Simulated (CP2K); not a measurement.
# H2 (hydrogen) at RI-MP2/ccGRB-T (density fitting, ngrids 4, ri svd yes, wfc cutoff 150 Ry)

What is the vertical ionisation energy of H2 (hydrogen) at RI-MP2/ccGRB-T (density fitting, ngrids 4, ri svd yes, wfc cutoff 150 Ry)? 

Program for the calculation: CP2K 2026.2.

8 further runs of the same task are left out: 1 that didn't finish, 7 set aside as unsound or not needed.

**What is known from experiment.**

H₂ is two protons held by a single σ bond made of one electron pair, and its light nuclei make zero-point motion and isotopic mass matter in almost every measured energy. Coulomb explosion imaging of a supersonic jet gives an equilibrium distance of 1.34 a.u., from a Morse fit to the measured potential [9]. This is unusually short against the accepted value of about 1.4 a.u. and is a poor test of a calculated bond length.

The strength of the bond has been measured very precisely in D₂. Laser spectroscopy of a supersonic beam gives an adiabatic ionization energy of 124745.39374 ± 0.00003 cm⁻¹ between rovibrational ground levels, and a thermochemical cycle then gives D₀ = 36748.36228 ± 0.00003 cm⁻¹ for the centroid of the N = 0 level [5]. The static well depth of D₂ is greater than D₀ by the zero-point energy, roughly 0.19 eV. The static adiabatic ionization energy lies above the measured one by roughly 0.09 eV, because the ion is more weakly bound and has less zero-point energy.

Rotation of H₂ appears in the Raman spectrum of para-enriched gas at about 3 bar and room temperature, with lines at 355 (J = 0→2), 586 (1→3), 812 (2→4) and 1032 cm⁻¹ (3→5) [6]. High in the ground-state well, the v = 11 levels of H₂ with J = 1, 3, 4 and 5 lie at 32937.7554 ± 0.0016, 33186.4791 ± 0.0016, 33380.1025 ± 0.0033 and 33615.5371 ± 0.0018 cm⁻¹ above v = 0, J = 0; they were extracted from two-photon EF–X transitions using known EF level energies [7]. They test the anharmonic part of the potential, not a harmonic frequency.

Electronic excitation weakens the bond. In VUV absorption of D₂, the B state has its v = 0 and v = 1 levels (J = 0) at 90633.47 and 91575.79 cm⁻¹ above the ground level, each ± 0.03 cm⁻¹ [4], a much smaller vibrational spacing than in the ground state. The C ¹Πᵤ⁻ level with v = 0, J = 1 lies at 99424.672 ± 0.006 cm⁻¹, an earlier laser value quoted in [4]. The Q(1) line of the D–X (0,0) band of D₂ is at 113162.66 ± 0.06 cm⁻¹ [8].

Electron energy loss shows broader envelopes. Fits averaged over beam energies of 14–25 keV put the main excitation peak at 12.67 ± 0.02 eV in H₂ and 12.80 ± 0.04 eV in D₂, for gas at about 30 K [2]. A fit with three excitation peaks at 18.6 keV, on gas with 96 % D₂, gives 11.793 ± 0.020, 12.730 ± 0.005 and 14.875 ± 0.011 eV [3]. The two D₂ values near 12.8 eV are not the same quantity: the first is the only excitation peak in its fit, the second is one of three.

The closed shell interacts only weakly with rare gases. At room temperature, the second virial coefficient of the deuteron shielding of dilute D₂, after subtraction of an estimated bulk susceptibility term, is −0.55 ± 0.20 in He, 0.27 ± 0.09 in Ne and −3.78 ± 0.62 ppm mL/mol in Ar [1]. The Ne value is a small difference of two large terms and is opposite in sign to the calculated −0.38 ppm mL/mol, so its sign is not secure.

Sources

[1] "Weak intermolecular interactions in gas-phase NMR" (2011, arXiv:1107.5261)
[2] "Electron scattering on hydrogen and deuterium molecules at 14-25 keV by the "Troitsk nu-mass" experiment" (2016, arXiv:1603.04243)
[3] "Precision measurement of the electron energy-loss function in tritium and deuterium gas for the KATRIN experiment" (2021, arXiv:2105.06930)
[4] "VUV Fourier-transform absorption study of the Lyman and Werner bands in D2" (2012, arXiv:1204.3024)
[5] "Improved Ionization and Dissociation Energies of the Deuterium Molecule" (2022, arXiv:2202.00532)
[6] "Reconversion of Parahydrogen Gas in Surfactant-Coated Glass NMR Tubes" (2023, doi:10.3390/molecules28052329)
[7] "Precision measurements and test of molecular theory in highly excited vibrational states of H2 (v = 11)" (2016, doi:10.1007/s00340-016-6570-1)
[8] "VUV Spectroscopic Study of the D^1\Pi State of Molecular Deuterium" (2013, arXiv:1301.0415)
[9] "Determination of the He-He, Ne-Ne, Ar-Ar, and H$_{2}$ interaction potential by wave function imaging" (2018, arXiv:1802.02787)

The runs below aren't set against these values.

### Step 1. The structure to begin with

H2: 2 atoms, total charge 0, spin state singlet. SMILES: `[H][H]`. The shape is that of a PBE0-D4/def2-TZVP optimisation.

Bond lengths: H1–H2 0.746 Å.

### Step 2. The energy at RI-MP2/ccGRB-T (density fitting, ngrids 4, ri svd yes, wfc cutoff 150 Ry)

run.inp reads:

```
&GLOBAL
 PROJECT run
 RUN_TYPE ENERGY
 PRINT_LEVEL MEDIUM
&END GLOBAL

&FORCE_EVAL
 METHOD Quickstep
 &DFT
  BASIS_SET_FILE_NAME BASIS_ccGRB_UZH
  POTENTIAL_FILE_NAME POTENTIAL_UZH
  AUTO_BASIS RI_AUX LARGE
  &QS
   METHOD GAPW_XC
   EPS_DEFAULT 1.0E-10
  &END QS
  &MGRID
   CUTOFF 280
   REL_CUTOFF 60
   NGRIDS 4
  &END MGRID
  &POISSON
   PERIODIC NONE
   POISSON_SOLVER MULTIPOLE
  &END POISSON
  &SCF
   SCF_GUESS ATOMIC
   EPS_SCF 1.0E-06
   MAX_SCF 30
   &OT
    MINIMIZER DIIS
    PRECONDITIONER FULL_ALL
   &END OT
   &OUTER_SCF
    EPS_SCF 1.0E-06
    MAX_SCF 10
   &END OUTER_SCF
  &END SCF
  &XC
   &XC_FUNCTIONAL NONE
   &END XC_FUNCTIONAL
   &HF
    FRACTION 1
    &SCREENING
     EPS_SCHWARZ 1.0E-09
    &END SCREENING
    &MEMORY
     MAX_MEMORY 1050
    &END MEMORY
   &END HF
   &WF_CORRELATION
    &RI_MP2
    &END RI_MP2
    MEMORY 900
    &INTEGRALS
     ERI_METHOD GPW
     &WFC_GPW
      CUTOFF 150
      REL_CUTOFF 35
     &END WFC_GPW
    &END INTEGRALS
    &RI
     DO_SVD T
     EPS_SVD 1.0E-8
    &END RI
   &END WF_CORRELATION
  &END XC
  &PRINT
   &MOMENTS
    PERIODIC F
    REFERENCE COM
    MAX_MOMENT 1
   &END MOMENTS
   &MO_CUBES
    NLUMO 1
    NHOMO -1
    WRITE_CUBE F
   &END MO_CUBES
   &HIRSHFELD OFF
   &END HIRSHFELD
  &END PRINT
 &END DFT
 &SUBSYS
  &CELL
   ABC 7.6 7.2 7.3
   PERIODIC NONE
  &END CELL
  &COORD
   H      0.319300    -0.099200     0.165500
   H     -0.319300     0.099200    -0.165500
  &END COORD
  &TOPOLOGY
   &CENTER_COORDINATES
   &END CENTER_COORDINATES
  &END TOPOLOGY
  &KIND H
   BASIS_SET ccGRB-T-q1
   POTENTIAL GTH-SCAN-q1
  &END KIND
 &END SUBSYS
&END FORCE_EVAL
```

The run is started by

```
$ OMP_NUM_THREADS=1 cp2k.psmp -i run.inp -o run.out
```

What it wrote:

```text
CP2K| version string:                                       CP2K version 2026.2
[...]
 GLOBAL| Method name                                                        CP2K
[...]
 GLOBAL| Run type                                                         ENERGY
[...]
 DFT| Spin restricted Kohn-Sham (RKS) calculation                            RKS
 DFT| Multiplicity                                                             1
[...]
 DFT| Charge                                                                   0
[...]
 QS| Method:                                                             GAPW_XC
[...]
 QS| Density cutoff [a.u.]:                                                140.0
[...]
 QS| Relative density cutoff [a.u.]:                                        30.0
[...]
                             - Atoms:                                          2
[...]
                             - Spherical basis functions:                     28
[...]
 Number of electrons:                                                          2
[...]
     1 OT DIIS     0.15E+00    0.1     0.18590477        -0.9960913056 -9.96E-01
[...]
     9 OT DIIS     0.15E+00    0.1     0.00000040        -1.1315468352 -1.20E-10
  *** SCF run converged in     9 steps ***
[...]
  Overlap energy of the core charge distribution:               0.00000047241416
  Self energy of the core charge distribution:                 -2.81294111676285
  Core Hamiltonian energy:                                      0.95763635464134
  Hartree energy:                                               1.37986734117365
  Exchange-correlation energy:                                  0.00000000000000
  Hartree-Fock Exchange energy:                                -0.65610988667344
[...]
                     Mulliken Population Analysis
 #  Atom  Element  Kind  Atomic population                           Net charge
       1     H        1          1.000000                             -0.000000
       2     H        1          1.000000                              0.000000
 # Total charge                              2.000000                  0.000000
[...]
  Dipole moment [Debye]
    X=  0.2071576E-08 Y= -0.7525030E-09 Z=  0.1216037E-08  Total=      0.0000000
[...]
 HOMO - LUMO gap [eV] :   20.174832
[...]
 ENERGY| Total FORCE_EVAL ( QS ) energy [hartree]             -1.162860525461838
[...]
```

Wall time 6.3 s (1 thread of Arm Neoverse V1, shared host); peak memory 0.33 GiB.

### Step 3. The doublet cation

gas.inp reads:

```
&GLOBAL
 PROJECT_NAME gas
 RUN_TYPE ENERGY
 PRINT_LEVEL MEDIUM
&END

&FORCE_EVAL
 METHOD QUICKSTEP
 &DFT
  BASIS_SET_FILE_NAME BASIS_ccGRB_UZH
  POTENTIAL_FILE_NAME POTENTIAL_UZH
  AUTO_BASIS RI_AUX LARGE
  CHARGE 1
  MULTIPLICITY 2
  SPIN_POLARIZED T
  &QS
   METHOD GAPW_XC
   EPS_DEFAULT 1.0E-10
  &END
  &MGRID
   CUTOFF 280
   REL_CUTOFF 60
   NGRIDS 4
  &END
  &POISSON
   PERIODIC NONE
   POISSON_SOLVER MULTIPOLE
  &END
  &SCF
   SCF_GUESS ATOMIC
   EPS_SCF 1.0E-06
   MAX_SCF 60
   ADDED_MOS 3
   &DIAGONALIZATION
    ALGORITHM STANDARD
   &END
   &MIXING
    METHOD DIRECT_P_MIXING
    ALPHA 0.4
   &END
  &END
  &XC
   &XC_FUNCTIONAL NONE
   &END
   &HF
    FRACTION 1
    &SCREENING
     EPS_SCHWARZ 1.0E-09
    &END
    &MEMORY
     MAX_MEMORY 1050
    &END
   &END
   &WF_CORRELATION
    &RI_MP2
    &END
    MEMORY 900
    &INTEGRALS
     ERI_METHOD GPW
     &WFC_GPW
      CUTOFF 150
      REL_CUTOFF 35
     &END
    &END
    &RI
     DO_SVD T
     EPS_SVD 1.0E-8
    &END
   &END
  &END
  &PRINT
   &MOMENTS
    PERIODIC F
    REFERENCE COM
    MAX_MOMENT 1
   &END
   &MO ON
    ENERGIES T
    OCCUPATION_NUMBERS T
    NDIGITS 6
    &EACH
     QS_SCF 0
    &END
    ADD_LAST NUMERIC
   &END
   &HIRSHFELD OFF
   &END
  &END
 &END
 &SUBSYS
  &CELL
   ABC 7.6 7.2 7.3
   PERIODIC NONE
  &END
  &COORD
   H      0.319300    -0.099200     0.165500
   H     -0.319300     0.099200    -0.165500
  &END
  &TOPOLOGY
   &CENTER_COORDINATES
   &END
  &END
  &KIND H
   BASIS_SET ccGRB-T-q1
   POTENTIAL GTH-SCAN-q1
  &END
 &END
&END
```

The run is started by

```
$ OMP_NUM_THREADS=1 cp2k.psmp gas.inp > gas.out
```

What it wrote:

```text
CP2K| version string:                                       CP2K version 2026.2
[...]
 GLOBAL| Method name                                                        CP2K
[...]
 GLOBAL| Run type                                                         ENERGY
[...]
 DFT| Spin unrestricted (spin-polarized) Kohn-Sham calculation               UKS
 DFT| Multiplicity                                                             2
[...]
 DFT| Charge                                                                   1
[...]
 QS| Method:                                                             GAPW_XC
[...]
 QS| Density cutoff [a.u.]:                                                140.0
[...]
 QS| Relative density cutoff [a.u.]:                                        30.0
[...]
                             - Atoms:                                          2
[...]
                             - Spherical basis functions:                     28
[...]
 Number of electrons:                                                          1
[...]
     1 P_Mix/Diag. 0.40E+00    0.2     0.26814016        -0.3447878322 -3.45E-01
[...]
     9 DIIS/Diag.  0.33E-07    0.2     5.6361E-09        -0.5701450873 -1.06E-07
  *** SCF run converged in     9 steps ***
[...]
  Overlap energy of the core charge distribution:               0.00000047241416
  Self energy of the core charge distribution:                 -2.81294111676285
  Core Hamiltonian energy:                                      0.66014113018808
  Hartree energy:                                               1.97112972525827
  Exchange-correlation energy:                                  0.00000000000000
  Hartree-Fock Exchange energy:                                -0.38847529842648
[...]
  Ideal and single determinant S**2 :                    0.750000       0.750000
[...]
                     Mulliken Population Analysis
 #  Atom  Element  Kind  Atomic population (alpha,beta) Net charge  Spin moment
       1     H        1         0.500000     0.000000     0.500000     0.500000
       2     H        1         0.500000     0.000000     0.500000     0.500000
 # Total charge and spin        1.000000     0.000000     1.000000     1.000000
[...]
  Dipole moment [Debye]
    X=  0.7148591E-12 Y= -0.1347812E-12 Z=  0.2207083E-12  Total=      0.0000000
[...]
 ENERGY| Total FORCE_EVAL ( QS ) energy [hartree]             -0.570145087328821
[...]
```

It took 6.6 s on 1 thread of Arm Neoverse V1, shared host; peak memory 0.34 GiB.

### Step 4. Outcome

Level: RI-MP2/ccGRB-T (density fitting, ngrids 4, ri svd yes, wfc cutoff 150 Ry).

| quantity | value |
| --- | --- |
| singlet H2: total energy | -1.16286 Eh |
| singlet H2: dipole moment (of the density that the program reports) | 0.00 D |
| singlet H2: HOMO energy (Hartree–Fock orbitals) | -16.11 eV |
| singlet H2: LUMO energy (Hartree–Fock orbitals) | 4.06 eV |
| singlet H2: HOMO–LUMO gap (Hartree–Fock orbitals) | 20.17 eV |
| singlet H2: correlation energy | -31.3 mEh |
| doublet cation: total energy | -0.57015 Eh |
| doublet cation: HOMO energy (Hartree–Fock orbitals) (highest over α and β) | -34.81 eV |
| doublet cation: correlation energy | 0.0 mEh |
| doublet cation: ⟨S²⟩ of the reference determinant | 0.750 |
| vertical ionisation energy (to the doublet cation) | 16.129 eV |

What this shows: The vertical ionisation energy comes to 16.13 eV (1556 kJ/mol).
